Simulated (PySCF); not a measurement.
**Pu⁴⁸⁺, Pu⁴⁹⁺: ionisation energies in even-tempered 18s14p9d4f3g**

Wanted: the ionisation energy of plutonium, up a ladder of methods.

Method: unrestricted determinants in a Gaussian basis, no spin-orbit coupling in the energies. Code: PySCF 2.14.0.

## 1. Starting point

* Element: plutonium (Z = 94)
* Basis: an uncontracted even-tempered set (18 s from 6.1 bohr⁻², ratio 2.5; 14 p from 8 bohr⁻², ratio 2.5; 9 d from 8 bohr⁻², ratio 2.5; 4 f from 40 bohr⁻², ratio 2.7; 3 g from 59 bohr⁻², ratio 2.7)
* Hamiltonian: scalar relativity by spin-free X2C-1e
* State 1: Pu⁴⁸⁺: [Kr] 4d10, closed-shell 1S
* State 2: Pu⁴⁹⁺: [Kr] 4d9, 2D determinant
* Needed too, but not shown: Pu⁵⁰⁺ [Kr] 4d8 (3F)
* Methods: PW91, TPSS

Outer shells as boxes (Hund's rule):

Pu48+ [Kr] 4d10
```
[Kr] core
4d [↑↓][↑↓][↑↓][↑↓][↑↓]
```

Pu49+ [Kr] 4d9
```
[Kr] core
4d [↑↓][↑↓][↑↓][↑↓][↑ ]
```

One driver process ran all states and methods and kept the integrals in memory. Each run is shown as a PySCF script that sums up its settings (the driver passes frozen orbitals as a list and adds second-order terms of double hybrids); the logs are those of the runs themselves. The driver starts from symmetry-adapted Hartree-Fock orbitals, holds the occupation by maximum overlap and uses a logarithmic radial grid for functionals, so a plain start would take other cycles.

The driver's launch:

```console
$ OMP_NUM_THREADS=2 python atomrun2.py TASK.json OUT
```

The integrals over 160 functions and the set-up took 1.1 s of CPU time.

## 2. Pu⁴⁸⁺, method by method

**PW91**

Input file input.py:

```python
from pyscf import gto, scf, dft, mp, cc
mol = gto.M(atom="Pu 0 0 0", charge=48, spin=0, symmetry="D2h",
            basis=gto.etbs([(0, 18, 6.1, 2.5), (1, 14, 8, 2.5), (2, 9, 8, 2.5), (3, 4, 40, 2.7), (4, 3, 59, 2.7)]),
            nucmod="G")
mf = dft.UKS(mol, xc="PW91,PW91").sfx2c1e()
mf.irrep_nelec = {'Ag': (8, 8), 'B1g': (2, 2), 'B2g': (2, 2), 'B3g': (2, 2), 'B1u': (3, 3), 'B2u': (3, 3), 'B3u': (3, 3)}
mf.kernel()
```

The program printed:

```text
damping factor = 0
level_shift factor = 0
DIIS = <class 'pyscf.scf.diis.CDIIS'>
diis_start_cycle = 1
diis_space = 10
diis_damp = 0
SCF conv_tol = 1e-09
SCF conv_tol_grad = None
number electrons alpha = 23  beta = 23
XC functionals = PW91,PW91
    J. P. Perdew. In P. Ziesche and H. Eschrig, editors, Proceedings of the 75. WE-Heraeus-Seminar and 21st Annual International Symposium on Electronic Structure of Solids, 11. Berlin, 1991. Akademie Verlag.
    J. P. Perdew, J. A. Chevary, S. H. Vosko, K. A. Jackson, M. R. Pederson, D. J. Singh, and C. Fiolhais.,  Phys. Rev. B 46, 6671 (1992)
    J. P. Perdew, J. A. Chevary, S. H. Vosko, K. A. Jackson, M. R. Pederson, D. J. Singh, and C. Fiolhais.,  Phys. Rev. B 48, 4978 (1993)
    J. P. Perdew. In P. Ziesche and H. Eschrig, editors, Proceedings of the 75. WE-Heraeus-Seminar and 21st Annual International Symposium on Electronic Structure of Solids, 11. Berlin, 1991. Akademie Verlag.
    J. P. Perdew, J. A. Chevary, S. H. Vosko, K. A. Jackson, M. R. Pederson, D. J. Singh, and C. Fiolhais.,  Phys. Rev. B 46, 6671 (1992)
    J. P. Perdew, J. A. Chevary, S. H. Vosko, K. A. Jackson, M. R. Pederson, D. J. Singh, and C. Fiolhais.,  Phys. Rev. B 48, 4978 (1993)
cycle= 1 E= -28048.2508325494  delta_E= -0.041  |g|= 0.0574  |ddm|= 0.0503
cycle= 2 E= -28048.2508483518  delta_E= -1.58e-05  |g|= 0.00904  |ddm|= 0.00336
cycle= 3 E= -28048.2508489961  delta_E= -6.44e-07  |g|= 0.00121  |ddm|= 0.000496
cycle= 4 E= -28048.2508490042  delta_E= -8.07e-09  |g|= 2.43e-05  |ddm|= 4.16e-05
cycle= 5 E= -28048.2508490042  delta_E= -2.91e-11  |g|= 2.96e-07  |ddm|= 1.72e-06
converged SCF energy = -28048.2508490042  <S^2> = 3.5527137e-15  2S+1 = 1
```

Time after the integrals: 2 s (2 threads of Neoverse-V2, shared host).

Orbital energies by shell (radii are means over both spins):

| shell | electrons | mean orbital energy (eV) | spread (eV) | rms radius (bohr) |
| --- | --- | --- | --- | --- |
| 1s | 2 | -123908.6 | 0 | 0.0148 |
| 2s | 2 | -25191.7 | 0 | 0.0599 |
| 2p | 6 | -21344.0 | 0 | 0.0568 |
| 3s | 2 | -8069.5 | 0 | 0.152 |
| 3p | 6 | -6997.0 | 0 | 0.157 |
| 3d | 10 | -6036.9 | 0 | 0.144 |
| 4s | 2 | -3521.8 | 0 | 0.310 |
| 4p | 6 | -3137.2 | 0 | 0.329 |
| 4d | 10 | -2763.0 | 0 | 0.331 |

⟨S²⟩ = 0.000, ⟨L²⟩ = 0.00.

The p, d and f levels are scalar averages; spin-orbit coupling splits them strongly at this Z.

**TPSS**

input.py, as changed from the run before:

```diff
@@ -4,3 +4,3 @@
             nucmod="G")
-mf = dft.UKS(mol, xc="PW91,PW91").sfx2c1e()
+mf = dft.UKS(mol, xc="TPSS").sfx2c1e()
 mf.irrep_nelec = {'Ag': (8, 8), 'B1g': (2, 2), 'B2g': (2, 2), 'B3g': (2, 2), 'B1u': (3, 3), 'B2u': (3, 3), 'B3u': (3, 3)}
```

The program printed:

```text
damping factor = 0
level_shift factor = 0
DIIS = <class 'pyscf.scf.diis.CDIIS'>
diis_start_cycle = 1
diis_space = 10
diis_damp = 0
SCF conv_tol = 1e-09
SCF conv_tol_grad = None
number electrons alpha = 23  beta = 23
XC functionals = TPSS
    J. Tao, J. P. Perdew, V. N. Staroverov, and G. E. Scuseria.,  Phys. Rev. Lett. 91, 146401 (2003)
    J. P. Perdew, J. Tao, V. N. Staroverov, and G. E. Scuseria.,  J. Chem. Phys. 120, 6898 (2004)
    J. Tao, J. P. Perdew, V. N. Staroverov, and G. E. Scuseria.,  Phys. Rev. Lett. 91, 146401 (2003)
    J. P. Perdew, J. Tao, V. N. Staroverov, and G. E. Scuseria.,  J. Chem. Phys. 120, 6898 (2004)
cycle= 1 E= -28045.3705161508  delta_E= -0.0233  |g|= 0.0541  |ddm|= 0.0354
cycle= 2 E= -28045.3705216002  delta_E= -5.45e-06  |g|= 0.00334  |ddm|= 0.00174
cycle= 3 E= -28045.3705216312  delta_E= -3.1e-08  |g|= 0.000317  |ddm|= 9.4e-05
cycle= 4 E= -28045.3705216316  delta_E= -3.75e-10  |g|= 1.98e-05  |ddm|= 9.5e-06
converged SCF energy = -28045.3705216316  <S^2> = -7.1054274e-15  2S+1 = 1
```

Time after the integrals: 4.2 s (2 threads of Neoverse-V2, shared host).

Radial density 4πr²ρ of Pu⁴⁸⁺ at TPSS, without picture-change correction:

| r (bohr) | density |
| --- | --- |
| 0.000215 | 7.36 |
| 0.000362 | 13.7 |
| 0.000608 | 24.8 |
| 0.00102 | 43.1 |
| 0.00172 | 70.9 |
| 0.00290 | 107 |
| 0.00487 | 139 |
| 0.00819 | 145 |
| 0.0138 | 123 |
| 0.0232 | 136 |
| 0.0390 | 186 |
| 0.0656 | 149 |
| 0.110 | 174 |
| 0.186 | 82.7 |
| 0.312 | 82.5 |
| 0.525 | 8.22 |
| 0.883 | 0.0214 |

## 3. Pu⁴⁹⁺, method by method

**PW91**

Input file input.py:

```python
from pyscf import gto, scf, dft, mp, cc
mol = gto.M(atom="Pu 0 0 0", charge=49, spin=1, symmetry="D2h",
            basis=gto.etbs([(0, 18, 6.1, 2.5), (1, 14, 8, 2.5), (2, 9, 8, 2.5), (3, 4, 40, 2.7), (4, 3, 59, 2.7)]),
            nucmod="G")
mf = dft.UKS(mol, xc="PW91,PW91").sfx2c1e()
mf.irrep_nelec = {'Ag': (8, 7), 'B1g': (2, 2), 'B2g': (2, 2), 'B3g': (2, 2), 'B1u': (3, 3), 'B2u': (3, 3), 'B3u': (3, 3)}
mf.kernel()
```

The program printed:

```text
damping factor = 0
level_shift factor = 0
DIIS = <class 'pyscf.scf.diis.CDIIS'>
diis_start_cycle = 1
diis_space = 10
diis_damp = 0
SCF conv_tol = 1e-09
SCF conv_tol_grad = None
number electrons alpha = 23  beta = 22
XC functionals = PW91,PW91
    J. P. Perdew. In P. Ziesche and H. Eschrig, editors, Proceedings of the 75. WE-Heraeus-Seminar and 21st Annual International Symposium on Electronic Structure of Solids, 11. Berlin, 1991. Akademie Verlag.
    J. P. Perdew, J. A. Chevary, S. H. Vosko, K. A. Jackson, M. R. Pederson, D. J. Singh, and C. Fiolhais.,  Phys. Rev. B 46, 6671 (1992)
    J. P. Perdew, J. A. Chevary, S. H. Vosko, K. A. Jackson, M. R. Pederson, D. J. Singh, and C. Fiolhais.,  Phys. Rev. B 48, 4978 (1993)
    J. P. Perdew. In P. Ziesche and H. Eschrig, editors, Proceedings of the 75. WE-Heraeus-Seminar and 21st Annual International Symposium on Electronic Structure of Solids, 11. Berlin, 1991. Akademie Verlag.
    J. P. Perdew, J. A. Chevary, S. H. Vosko, K. A. Jackson, M. R. Pederson, D. J. Singh, and C. Fiolhais.,  Phys. Rev. B 46, 6671 (1992)
    J. P. Perdew, J. A. Chevary, S. H. Vosko, K. A. Jackson, M. R. Pederson, D. J. Singh, and C. Fiolhais.,  Phys. Rev. B 48, 4978 (1993)
cycle= 1 E= -27945.3692563156  delta_E= -0.0425  |g|= 0.0633  |ddm|= 0.049
cycle= 2 E= -27945.3692749476  delta_E= -1.86e-05  |g|= 0.00848  |ddm|= 0.0033
cycle= 3 E= -27945.3692754717  delta_E= -5.24e-07  |g|= 0.00118  |ddm|= 0.000451
cycle= 4 E= -27945.3692754792  delta_E= -7.51e-09  |g|= 1.68e-05  |ddm|= 4.08e-05
cycle= 5 E= -27945.3692754791  delta_E= 5.82e-11  |g|= 4.34e-07  |ddm|= 1.15e-06
converged SCF energy = -27945.3692754791  <S^2> = 0.75001535  2S+1 = 2.0000154
```

It took 2 s on 2 threads of Neoverse-V2, shared host, the integrals not counted.

The occupied shells:

| shell | electrons | mean orbital energy (eV) | spread (eV) | rms radius (bohr) |
| --- | --- | --- | --- | --- |
| 1s α | 1 | -124010.3 | 0 | 0.0148 |
| 1s β | 1 | -124010.3 | 0 | 0.0148 |
| 2s α | 1 | -25293.1 | 0 | 0.0599 |
| 2s β | 1 | -25291.6 | 0 | 0.0599 |
| 2p α | 3 | -21445.6 | 3.134 | 0.0568 |
| 2p β | 3 | -21444.3 | 1.819 | 0.0568 |
| 3s α | 1 | -8160.8 | 0 | 0.152 |
| 3s β | 1 | -8160.1 | 0 | 0.152 |
| 3p α | 3 | -7088.0 | 4.936 | 0.157 |
| 3p β | 3 | -7087.2 | 4.071 | 0.157 |
| 3d α | 5 | -6129.7 | 5.829 | 0.144 |
| 3d β | 5 | -6128.4 | 3.725 | 0.144 |
| 4s α | 1 | -3599.1 | 0 | 0.309 |
| 4s β | 1 | -3595.8 | 0 | 0.309 |
| 4p α | 3 | -3212.7 | 6.671 | 0.327 |
| 4p β | 3 | -3209.5 | 3.528 | 0.327 |
| 4d α | 5 | -2838.5 | 8.281 | 0.329 |
| 4d β | 4 | -2835.1 | 4.587 | 0.329 |

⟨S²⟩ = 0.750, ⟨L²⟩ = 6.00.

Spin-orbit coupling, absent here, splits the open shell strongly.

**TPSS**

input.py, as changed from the run before:

```diff
@@ -4,3 +4,3 @@
             nucmod="G")
-mf = dft.UKS(mol, xc="PW91,PW91").sfx2c1e()
+mf = dft.UKS(mol, xc="TPSS").sfx2c1e()
 mf.irrep_nelec = {'Ag': (8, 7), 'B1g': (2, 2), 'B2g': (2, 2), 'B3g': (2, 2), 'B1u': (3, 3), 'B2u': (3, 3), 'B3u': (3, 3)}
```

The program printed:

```text
damping factor = 0
level_shift factor = 0
DIIS = <class 'pyscf.scf.diis.CDIIS'>
diis_start_cycle = 1
diis_space = 10
diis_damp = 0
SCF conv_tol = 1e-09
SCF conv_tol_grad = None
number electrons alpha = 23  beta = 22
XC functionals = TPSS
    J. Tao, J. P. Perdew, V. N. Staroverov, and G. E. Scuseria.,  Phys. Rev. Lett. 91, 146401 (2003)
    J. P. Perdew, J. Tao, V. N. Staroverov, and G. E. Scuseria.,  J. Chem. Phys. 120, 6898 (2004)
    J. Tao, J. P. Perdew, V. N. Staroverov, and G. E. Scuseria.,  Phys. Rev. Lett. 91, 146401 (2003)
    J. P. Perdew, J. Tao, V. N. Staroverov, and G. E. Scuseria.,  J. Chem. Phys. 120, 6898 (2004)
cycle= 1 E= -27942.5112282841  delta_E= -0.0252  |g|= 0.0597  |ddm|= 0.0357
cycle= 2 E= -27942.5112375881  delta_E= -9.3e-06  |g|= 0.00352  |ddm|= 0.00182
cycle= 3 E= -27942.5112376282  delta_E= -4.01e-08  |g|= 0.000316  |ddm|= 9.36e-05
cycle= 4 E= -27942.5112376286  delta_E= -3.71e-10  |g|= 2.06e-05  |ddm|= 9.84e-06
converged SCF energy = -27942.5112376286  <S^2> = 0.7500204  2S+1 = 2.0000204
```

Time after the integrals: 4.2 s (2 threads of Neoverse-V2, shared host).

Radial density 4πr²ρ of Pu⁴⁹⁺ at TPSS, without picture-change correction:

| r (bohr) | density | spin density |
| --- | --- | --- |
| 0.000215 | 7.36 | 0.000 |
| 0.000362 | 13.7 | 0.000 |
| 0.000608 | 24.8 | 0.000 |
| 0.00102 | 43.1 | 0.000 |
| 0.00172 | 70.9 | 0.000 |
| 0.00290 | 107 | 0.000 |
| 0.00487 | 139 | 0.000 |
| 0.00819 | 145 | 0.000 |
| 0.0138 | 123 | 0.005 |
| 0.0232 | 136 | 0.051 |
| 0.0390 | 186 | 0.386 |
| 0.0656 | 148 | 1.447 |
| 0.110 | 173 | 1.206 |
| 0.186 | 82.2 | 0.598 |
| 0.312 | 78.5 | 4.287 |
| 0.525 | 7.41 | 0.464 |
| 0.883 | 0.0184 | 0.001 |

## 4. The energy differences

Ionisation energy: Pu⁴⁸⁺ [Kr] 4d10 (1S) → Pu⁴⁹⁺ [Kr] 4d9 (2D).

| method | value (eV) | less the reference (eV) | CPU time, both states (s) |
| --- | --- | --- | --- |
| UHF | 2799.6 | +25.6 |  |
| PW91 | 2799.6 | +25.6 | 7.8 |
| TPSS | 2798.9 | +24.9 | 16 |

Reference: 2774 ± 4 eV (theoretical estimate listed by NIST; NIST Atomic Spectra Database, ionization energies). For this ion Breit and QED terms and the two-electron picture change, all absent here, are large against electron correlation. The reference lies between the lowest fine-structure levels, while these numbers refer to the centres of the terms.

Ionisation energy: Pu⁴⁹⁺ [Kr] 4d9 (2D) → Pu⁵⁰⁺ [Kr] 4d8 (3F).

| method | value (eV) | less the reference (eV) |
| --- | --- | --- |
| UHF | 2868.4 | +24.4 |
| PW91 | 2870.0 | +26.0 |
| TPSS | 2869.1 | +25.1 |

Reference: 2844 ± 4 eV (theoretical estimate listed by NIST; NIST Atomic Spectra Database, ionization energies). Spin-orbit coupling is strong in these open shells (close to jj coupling). The scalar numbers leave it out, so it can dominate the gap to the real levels. For this ion Breit and QED terms and the two-electron picture change, all absent here, are large against electron correlation.

The differences also use runs on Pu⁵⁰⁺ [Kr] 4d8 (3F), which are not shown here. The runs at UHF are not shown; their differences are listed all the same. Times are CPU seconds on a shared host without the integrals; correlated rows include their Hartree-Fock run, whose time holds the symmetry-adapted start and any spin-orbit constants, while functionals begin from orbitals already made.

## 5. What came out

| quantity | value |
| --- | --- |
| ionisation energy, Pu⁴⁸⁺ | UHF 2799.6, TPSS 2798.9 eV; reference 2774 ± 4 |
| ionisation energy, Pu⁴⁹⁺ | UHF 2868.4, TPSS 2869.1 eV; reference 2844 ± 4 |

What this shows: For the first difference the methods span 0.650 eV, from TPSS (2798.9) to UHF (2799.6). The reference is uncertain or not like for like (spin-orbit coupling or other relativistic terms), so no ranking of close methods is drawn. All values hold for this basis alone; no basis-set limit was taken.
